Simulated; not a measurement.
# GaBGeH (doublet): correlated methods under varied settings

Aim: run GaBGeH (doublet) at one geometry under a spread of methods and options, and see what each costs and gives.

Method: the settings change from run to run; program: unnamed code, Gaussian basis.

30 further runs of the same task are left out: 1 for a known fault of the program, 17 that didn't finish, 12 set aside as unsound or not needed. Runs told in other sessions of the task aren't counted.

### Step 1. The geometry

The geometry is a PBE0/def2-TZVP stationary point (not a proven minimum). No spin-orbit coupling is included. The filled d shell of Ge, Ga may be among the frozen orbitals whatever the setting's name suggests.

4 atoms, charge 0, spin multiplicity 2.

Atoms are counted from 1 here; the program's logs count them from 0.

Bond lengths: B1–Ge2 1.905 Å, B1–Ga3 2.267 Å, B1–H4 1.191 Å, Ge2–Ga3 2.453 Å. Angles: Ge2–B1–Ga3 71.4°, Ge2–B1–H4 173.7°, Ga3–B1–H4 114.9°, B1–Ge2–Ga3 61.2°, B1–Ga3–Ge2 47.4°.

Geometry (Å):

| atom | x (Å) | y (Å) | z (Å) |
| --- | --- | --- | --- |
| B1 | 0.0000 | 1.5272 | 0.2996 |
| Ge2 | 0.0000 | -0.1624 | 1.1793 |
| Ga3 | 0.0000 | -0.1058 | -1.2732 |
| H4 | 0.0000 | 2.6383 | -0.1305 |

### Step 2. HF (ROHF)/6-31G

Contents of in.yaml:

```yaml
crystal:
  periodic: [false, false, false]
  atoms:
    - {symbol: B, position_ang: [0.000000, 1.527222, 0.299579]}
    - {symbol: Ge, position_ang: [0.000000, -0.162376, 1.179334]}
    - {symbol: Ga, position_ang: [0.000000, -0.105776, -1.273239]}
    - {symbol: H, position_ang: [0.000000, 2.638250, -0.130505]}
basis:
  gaussian: {orbitals: 6-31G}
magnetization: {spin_polarized: false, initial_magnetization: 1}
hamiltonian: {xc: hf}
scf: {lower_state_search: off}
output: {orbitals: {seedname: orbitals}}
```

Run with:

```
$ dft run in.yaml --threads 1 --pin off --events-out ev --progress --plain --max-ram 2393MiB
```

What it wrote:

```text
Functional definition: HF
  name "HF"
  cite "Fock, Z. Phys. 61, 126 (1930) doi:10.1007/BF01340294"
  parent pbe
  exchange = exact_x
  correlation = 0
these checks for a lower state are left out or cut short: stability, starts, cluster_reference, orbital_swaps, neighbouring_geometries, increment
658 factors; integrals over basis functions are off by at most 3.3e-4 eV
mean field evaluation 1: about -109473.6842 eV, gradient 1.1e1 eV
mean field evaluation 2: about -109473.7141 eV, gradient 1.1e1 eV
mean field evaluation 4: about -109474.5615 eV, gradient 2.3e0 eV
mean field evaluation 8: about -109474.6044 eV, gradient 3.5e-1 eV
mean field evaluation 16: about -109474.6133 eV, gradient 2.5e-6 eV
mean field -109474.61326430 eV, -4023.1178329049 hartree, gradient 2.5e-6 eV, S^2 0.750000; 0 other end points of the search recorded, 0 dependent functions left out
reference -109474.61326430 eV, -4023.1178329049 hartree; 35, 34 occupied and 34, 35 virtual orbitals, 658 factors
Total energy: -109474.61326430 eV, -4023.1178329049 hartree
Checks for a lower state left out: stability, starts, cluster_reference, orbital_swaps, neighbouring_geometries, increment
```

It took 1.4 s on 1 thread of Intel Xeon at 2.60GHz, shared host.

### Step 3. CISD/cc-pVDZ

in.yaml, as its differences from that of step 2:

```diff
@@ -8,6 +8,5 @@
 basis:
-  gaussian: {orbitals: 6-31G}
+  gaussian: {orbitals: cc-pVDZ}
 magnetization: {spin_polarized: false, initial_magnetization: 1}
-hamiltonian: {xc: hf}
-scf: {lower_state_search: off}
-output: {orbitals: {seedname: orbitals}}
+correlation: {active_space: {ras: {orbitals: [5, 1, 38], electrons: 11, max_holes: 2, max_particles: 2}, fixed_orbitals: true}}
+accuracy: high
```

Launched as before.

What it wrote:

```text
Functional definition: HF
  name "HF"
  cite "Fock, Z. Phys. 61, 126 (1930) doi:10.1007/BF01340294"
  parent pbe
  exchange = exact_x
  correlation = 0
1557 factors; integrals over basis functions are off by at most 4.4e-9 eV
mean field evaluation 1: about -109490.2133 eV, gradient 1.4e1 eV
mean field evaluation 2: about -109490.2501 eV, gradient 1.3e1 eV
mean field evaluation 4: about -109491.3664 eV, gradient 2.2e0 eV
mean field evaluation 8: about -109491.4097 eV, gradient 3.0e-1 eV
mean field evaluation 16: about -109491.4157 eV, gradient 2.9e-8 eV
mean field evaluation 32: about -109490.9446 eV, gradient 3.8e-1 eV
mean field evaluation 64: about -109490.9155 eV, gradient 5.2e-3 eV
mean field -109491.41574375 eV, -4023.7353126358 hartree, gradient 2.9e-8 eV, S^2 0.750000; 9 other end points of the search recorded, 0 dependent functions left out
reference -109491.41574375 eV, -4023.7353126358 hartree; 35, 34 occupied and 38, 39 virtual orbitals, 1557 factors
state -109497.32357766 eV, -4023.9524215272 hartree
Total energy: -109497.32357766 eV, -4023.9524215272 hartree
```

Wall time 12 s (1 thread of Intel Xeon at 2.60GHz, shared host); peak memory 0.26 GiB.

From the report: 49,580 determinants.

### Step 4. HF (ROHF)/cc-pVDZ

in.yaml, as its differences from that of step 3:

```diff
@@ -10,3 +10,3 @@
 magnetization: {spin_polarized: false, initial_magnetization: 1}
-correlation: {active_space: {ras: {orbitals: [5, 1, 38], electrons: 11, max_holes: 2, max_particles: 2}, fixed_orbitals: true}}
-accuracy: high
+hamiltonian: {xc: hf}
+output: {orbitals: {seedname: orbitals}}
```

Same command.

What it wrote:

```text
Functional definition: HF
  name "HF"
  cite "Fock, Z. Phys. 61, 126 (1930) doi:10.1007/BF01340294"
  parent pbe
  exchange = exact_x
  correlation = 0
830 factors; integrals over basis functions are off by at most 5.5e-4 eV
mean field evaluation 1: about -109490.2421 eV, gradient 1.4e1 eV
mean field evaluation 2: about -109490.2467 eV, gradient 1.4e1 eV
mean field evaluation 4: about -109491.3657 eV, gradient 2.2e0 eV
mean field evaluation 8: about -109491.4156 eV, gradient 2.2e-2 eV
mean field evaluation 16: about -109489.7337 eV, gradient 9.7e0 eV
mean field evaluation 32: about -109490.8950 eV, gradient 3.6e0 eV
mean field evaluation 64: about -109490.1108 eV, gradient 3.8e0 eV
mean field evaluation 96: about -109491.3615 eV, gradient 2.2e0 eV
mean field -109491.41562842 eV, -4023.7353083974 hartree, gradient 2.5e-5 eV, S^2 0.750000; 3 other end points of the search recorded, 0 dependent functions left out
reference -109491.41562842 eV, -4023.7353083974 hartree; 35, 34 occupied and 38, 39 virtual orbitals, 830 factors
Total energy: -109491.41562842 eV, -4023.7353083974 hartree
```

Wall time 6 s (1 thread of Intel Xeon at 2.60GHz, shared host).

### Step 5. MP2 on ROHF/6-31G

in.yaml, as its differences from that of step 4:

```diff
@@ -8,5 +8,5 @@
 basis:
-  gaussian: {orbitals: cc-pVDZ}
+  gaussian: {orbitals: 6-31G}
 magnetization: {spin_polarized: false, initial_magnetization: 1}
-hamiltonian: {xc: hf}
-output: {orbitals: {seedname: orbitals}}
+correlation: {method: mp2, electrons: valence}
+output: {forces: true}
```

The command is unchanged.

What it wrote:

```text
Functional definition: HF
  name "HF"
  cite "Fock, Z. Phys. 61, 126 (1930) doi:10.1007/BF01340294"
  parent pbe
  exchange = exact_x
  correlation = 0
658 factors; integrals over basis functions are off by at most 3.3e-4 eV
mean field evaluation 1: about -109473.6842 eV, gradient 1.1e1 eV
mean field evaluation 2: about -109473.7141 eV, gradient 1.1e1 eV
mean field evaluation 4: about -109474.5615 eV, gradient 2.3e0 eV
mean field evaluation 8: about -109474.6044 eV, gradient 3.5e-1 eV
mean field evaluation 16: about -109474.6133 eV, gradient 2.5e-6 eV
mean field evaluation 32: about -109474.2110 eV, gradient 9.2e-1 eV
mean field evaluation 64: about -109473.9905 eV, gradient 3.1e-3 eV
mean field -109474.61326430 eV, -4023.1178329049 hartree, gradient 2.5e-6 eV, S^2 0.750000; 8 other end points of the search recorded, 0 dependent functions left out
mean field evaluation 96: about -109474.7237 eV, gradient 7.1e-2 eV
mean field evaluation 128: about -109474.1958 eV, gradient 4.2e0 eV
mean field evaluation 160: about -109474.4208 eV, gradient 4.7e-1 eV
mean field evaluation 192: about -109474.7189 eV, gradient 1.8e-1 eV
19 core orbitals not correlated: weight in the atoms' cores, before any rotation towards them, 1.000 or more for the frozen orbitals, at most 0.000 for the correlated occupied ones
reference -109474.61326430 eV, -4023.1178329049 hartree; 16, 15 occupied and 34, 35 virtual orbitals, 658 factors
second order -13.03158023 eV of doubles, -0.05869559 eV of singles
the calculation of the forces begins
Total energy: -109487.70354012 eV, -4023.5988916684 hartree
Atom 0 at     0.000000     1.527222     0.299579 Å, force     0.000000     0.649371    -0.564357 eV/Å
Atom 1 at     0.000000    -0.162376     1.179334 Å, force     0.000000    -0.680322     0.574279 eV/Å
Atom 2 at     0.000000    -0.105776    -1.273239 Å, force    -0.000000    -0.137902    -0.192083 eV/Å
Atom 3 at     0.000000     2.638250    -0.130505 Å, force    -0.000000     0.168853     0.182161 eV/Å
Dipole moment:    -0.000000    -0.021111    -0.299606 e Å
```

Run time: 19 s. Hardware: 1 thread of Intel Xeon at 2.60GHz, shared host.

### Step 6. CISD/aug-cc-pVDZ

in.yaml, as its differences from that of step 5:

```diff
@@ -8,5 +8,4 @@
 basis:
-  gaussian: {orbitals: 6-31G}
+  gaussian: {orbitals: aug-cc-pVDZ}
 magnetization: {spin_polarized: false, initial_magnetization: 1}
-correlation: {method: mp2, electrons: valence}
-output: {forces: true}
+correlation: {active_space: {ras: {orbitals: [5, 1, 69], electrons: 11, max_holes: 2, max_particles: 2}, fixed_orbitals: true}}
```

The command is unchanged.

What it wrote:

```text
Functional definition: HF
  name "HF"
  cite "Fock, Z. Phys. 61, 126 (1930) doi:10.1007/BF01340294"
  parent pbe
  exchange = exact_x
  correlation = 0
1134 factors; integrals over basis functions are off by at most 1.1e-3 eV
mean field evaluation 1: about -109489.5518 eV, gradient 1.9e1 eV
mean field evaluation 2: about -109489.5549 eV, gradient 1.9e1 eV
mean field evaluation 4: about -109491.4063 eV, gradient 2.3e0 eV
mean field evaluation 8: about -109491.4636 eV, gradient 2.1e-1 eV
mean field evaluation 16: about -109490.9881 eV, gradient 7.3e-1 eV
mean field evaluation 32: about -109491.4205 eV, gradient 1.6e0 eV
mean field -109491.46728388 eV, -4023.7372067005 hartree, gradient 2.3e-6 eV, S^2 0.750000; 8 other end points of the search recorded, 0 dependent functions left out
reference -109491.46728388 eV, -4023.7372067005 hartree; 35, 34 occupied and 69, 70 virtual orbitals, 1134 factors
state -109497.50361994 eV, -4023.9590379593 hartree
Total energy: -109497.50361994 eV, -4023.9590379593 hartree
```

Wall time 28 s (1 thread of Intel Xeon at 2.60GHz, shared host); peak memory 0.35 GiB.

From the report: 162,496 determinants.

### Step 7. CCSD(T) on ROHF/cc-pVDZ

in.yaml, as its differences from that of step 6:

```diff
@@ -8,4 +8,6 @@
 basis:
-  gaussian: {orbitals: aug-cc-pVDZ}
+  gaussian: {orbitals: cc-pVDZ}
 magnetization: {spin_polarized: false, initial_magnetization: 1}
-correlation: {active_space: {ras: {orbitals: [5, 1, 69], electrons: 11, max_holes: 2, max_particles: 2}, fixed_orbitals: true}}
+correlation: {method: ccsd_t, electrons: outside_noble_gas}
+scf: {lower_state_search: light}
+output: {forces: true}
```

The command is unchanged.

What it wrote:

```text
Functional definition: HF
  name "HF"
  cite "Fock, Z. Phys. 61, 126 (1930) doi:10.1007/BF01340294"
  parent pbe
  exchange = exact_x
  correlation = 0
830 factors; integrals over basis functions are off by at most 5.5e-4 eV
mean field evaluation 1: about -109490.2421 eV, gradient 1.4e1 eV
mean field evaluation 2: about -109490.2467 eV, gradient 1.4e1 eV
mean field evaluation 4: about -109491.3657 eV, gradient 2.2e0 eV
mean field evaluation 8: about -109491.4156 eV, gradient 2.2e-2 eV
mean field evaluation 16: about -109491.4000 eV, gradient 4.6e-1 eV
mean field evaluation 32: about -109490.9168 eV, gradient 3.5e0 eV
mean field evaluation 64: about -109490.9137 eV, gradient 4.2e-1 eV
mean field evaluation 96: about -109488.8131 eV, gradient 1.7e-2 eV
mean field evaluation 128: about -109488.1643 eV, gradient 5.8e0 eV
mean field evaluation 160: about -109487.3504 eV, gradient 1.8e0 eV
mean field evaluation 192: about -109488.8131 eV, gradient 1.8e-2 eV
mean field evaluation 224: about -109487.7949 eV, gradient 2.8e0 eV
mean field evaluation 256: about -109488.3501 eV, gradient 1.4e-3 eV
mean field evaluation 288: about -109491.4156 eV, gradient 4.9e-3 eV
mean field evaluation 320: about -109487.3927 eV, gradient 1.7e-1 eV
mean field evaluation 352: about -109488.1728 eV, gradient 6.2e0 eV
mean field evaluation 384: about -109487.8369 eV, gradient 6.2e-1 eV
mean field -109491.41562842 eV, -4023.7353083974 hartree, gradient 5.7e-6 eV, S^2 0.750000; 14 other end points of the search recorded, 0 dependent functions left out
mean field evaluation 416: about -109491.5659 eV, gradient 1.9e-2 eV
mean field evaluation 448: about -109491.5647 eV, gradient 9.6e-2 eV
mean field evaluation 480: about -109491.2954 eV, gradient 1.1e0 eV
mean field evaluation 512: about -109491.3621 eV, gradient 1.9e-4 eV
determinant -109491.41562842 eV, -4023.7353083974 hartree, with singles and doubles -109498.01630389 eV, -4023.9778787468 hartree
determinant -109490.91541632 eV, -4023.7169259416 hartree, with singles and doubles -109497.30389980 eV, -4023.9516983795 hartree
determinant -109490.04995588 eV, -4023.6851208573 hartree, with singles and doubles -109496.72990387 eV, -4023.9306044181 hartree
determinant -109488.99241440 eV, -4023.6462569248 hartree, with singles and doubles -109495.84731631 eV, -4023.8981699236 hartree
determinant -109488.81314809 eV, -4023.6396690093 hartree, with singles and doubles -109494.97222639 eV, -4023.8660109621 hartree
determinant -109488.41873416 eV, -4023.6251745645 hartree, with singles and doubles -109495.05383271 eV, -4023.8690099391 hartree
determinant -109488.35013616 eV, -4023.6226536346 hartree, with singles and doubles -109494.79086021 eV, -4023.8593458776 hartree
29 core orbitals not correlated: weight in the atoms' cores, before any rotation towards them, 0.999 or more for the frozen orbitals, at most 0.002 for the correlated occupied ones
reference -109491.41562842 eV, -4023.7353083974 hartree; 6, 5 occupied and 38, 39 virtual orbitals, 830 factors
second order -5.84698420 eV of doubles, -0.07403154 eV of singles
cycle   1  -6.60061120 eV  change    6.4e-5 eV  update   2.7e-3
cycle   2  -6.60168641 eV  change   -1.1e-3 eV  update   2.1e-3
cycle   3  -6.60071051 eV  change    9.8e-4 eV  update   8.7e-4
cycle   4  -6.60150559 eV  change   -8.0e-4 eV  update   4.2e-4
cycle   5  -6.60197187 eV  change   -4.7e-4 eV  update   1.2e-4
cycle   6  -6.60201736 eV  change   -4.5e-5 eV  update   6.1e-5
cycle   7  -6.60195687 eV  change    6.0e-5 eV  update   3.4e-5
cycle   8  -6.60195087 eV  change    6.0e-6 eV  update   1.1e-5
cycle   9  -6.60195342 eV  change   -2.5e-6 eV  update   4.5e-6
cycle  10  -6.60195509 eV  change   -1.7e-6 eV  update   2.3e-6
cycle  11  -6.60195493 eV  change    1.6e-7 eV  update   1.6e-6
cycle  12  -6.60195447 eV  change    4.6e-7 eV  update   9.3e-7
cycle  13  -6.60195484 eV  change   -3.6e-7 eV  update   5.1e-7
cycle  14  -6.60195484 eV  change    1.9e-9 eV  update   2.9e-7
perturbative correction -0.41949535 eV, -0.0154161696 hartree
the calculation of the forces begins
Total energy: -109498.43707860 eV, -4023.9933419323 hartree
Atom 0 at     0.000000     1.527222     0.299579 Å, force     0.000000     0.488216    -0.156873 eV/Å
Atom 1 at     0.000000    -0.162376     1.179334 Å, force     0.000000    -0.694013     0.739036 eV/Å
Atom 2 at     0.000000    -0.105776    -1.273239 Å, force    -0.000000    -0.172081    -0.507664 eV/Å
Atom 3 at     0.000000     2.638250    -0.130505 Å, force    -0.000000     0.377877    -0.074498 eV/Å
Dipole moment:     0.000000    -0.049740    -0.256253 e Å
```

It took 47 s on 1 thread of Intel Xeon at 2.60GHz, shared host; peak memory 0.26 GiB.

From the report: correlation -7.0215 eV; T1 0.029; largest double amplitude 0.10.

### Step 8. The runs in one table

Where basis and cores are those of an earlier UCCSDT(Q)/cc-pVDZ run (-109498.5164 eV), and the records show the same count of frozen orbitals and kind of state, the miss against it is given; a blank cell means that this couldn't be shown.

| level | correlated | functions | energy (eV) | from UCCSDT(Q) (meV) | time |
| --- | --- | --- | --- | --- | --- |
| HF (ROHF)/6-31G |  | 69 | -109474.6133 |  | 1.4 s |
| CISD/cc-pVDZ | outside noble gas | 73 | -109497.3236 | 1192.8 | 12 s |
| HF (ROHF)/cc-pVDZ |  | 73 | -109491.4156 | 7100.7 | 6 s |
| MP2 on ROHF/6-31G | valence | 69 | -109487.7035 |  | 19 s |
| CISD/aug-cc-pVDZ | outside noble gas | 104 | -109497.5036 |  | 28 s |
| CCSD(T) on ROHF/cc-pVDZ | outside noble gas | 73 | -109498.4371 | 79.3 | 47 s |

### Step 9. What came out

| quantity | value |
| --- | --- |
| runs | 6 |
| quickest | HF (ROHF)/6-31G, 1.4 s |
| slowest | CCSD(T) on ROHF/cc-pVDZ, 47 s |

**Reading.** Total energies in different bases, with other cores or another treatment of relativity can't be set against each other. «valence» and «outside noble gas» are the program's key words; the logs give how many orbitals each freezes, and for Ga to Kr the 3d shell needn't follow the word's plain sense. CCSD(T) on ROHF/cc-pVDZ took 33 times as long as HF (ROHF)/6-31G; the jobs differ in more than the method. Among the correlated runs with a miss given, it spans +79 to +1193 meV. Hartree-Fock, CASSCF and CASCI lack dynamic correlation by design.
